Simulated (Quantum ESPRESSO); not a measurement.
# InAg: phonons with PBEsol

The system is InAg.

```
In Ag
1.0
     3.46479    0.00000    0.00000
     0.00000    3.46479    0.00000
     0.00000    0.00000    3.46479
In Ag
1 1
Direct
  0.50000 0.50000 0.50000
  0.00000 0.00000 0.00000
```

The cell comes from a database or a generator and needn't be the stable form of this composition.

```yaml
Program: Quantum ESPRESSO 7.5
Task: phonons
Functional: PBEsol
Potentials_or_basis: GBRV 1.5 PBEsol
Cutoff: 762 eV
Density_cutoff: 6095 eV
k_mesh: 8 × 8 × 8
Occupations: gaussian, width 0.136 eV
Spin: no spin polarisation
Mixing_beta: 0.5
Most_SCF_iterations: 120
SCF_threshold: 4e-10 Ry
```

* Relaxed volume: 19.81 Å³/atom
* Relaxed cell: a = 3.409 Å, b = 3.409 Å, c = 3.409 Å, α = 90.00°, β = 90.00°, γ = 90.00°
* Space group after relaxing (to 0.05 Å): Pm-3m (No. 221)
* Pressure after relaxing: 0.3 GPa
* Band gap on the k mesh: none (metal or under the smearing width)
* Highest phonon frequency at Γ: 109 cm⁻¹

The path:
```tsv
step	energy change (eV)	largest force (eV/Å)	pressure (GPa)	volume (Å³)
1	0.0000	0.0000	-2.94	41.59
2	-0.0099	0.0000	-2.13	40.97
3	-0.0183	0.0000	-0.75	40.05
4	-0.0193	0.0000	0.07	39.57
5	-0.0193	0.0000	0.00	39.61
```

Final structure:
```
CELL_PARAMETERS angstrom
3.40889 0.00000 0.00000
0.00000 3.40889 0.00000
0.00000 0.00000 3.40889
ATOMIC_POSITIONS crystal
In 0.50000 0.50000 0.50000
Ag 0.00000 0.00000 0.00000
```

Levels at points of the mesh, in eV from the Fermi level:
```
              k point  band 13  band 14  band 15  band 16  band 17  band 18  band 19  band 20
   (0.00, 0.00, 0.00)    -4.77    -4.77    -4.77     3.10     3.10     3.10     6.52     8.53
  (0.00, 0.00, -0.50)    -5.31    -5.31    -4.81    -3.58     7.42     7.42     8.77     8.77
 (0.00, -0.50, -0.50)    -5.00    -4.41    -2.77    -2.77    -1.09     0.32     8.04    10.05
(-0.50, -0.50, -0.50)    -4.39    -4.39    -1.12     2.32     2.32     2.32     2.51     2.51
```

Phonon frequencies in cm⁻¹ (negative: imaginary):
| q point | frequencies |
| --- | --- |
| (0.000, 0.000, 0.000) | -6 -6 -6 109 109 109 |

Optical modes at Γ, degenerate ones joined:
| cm⁻¹ | components | symmetry | active in |
| --- | --- | --- | --- |
| 109 | 3 | T1u | IR |

Run time: 8.2 min on 1 thread of Arm Neoverse V1, on a shared host, peak memory 0.21 GiB.

Caveat: the mesh is thin for the phonons of a metal.
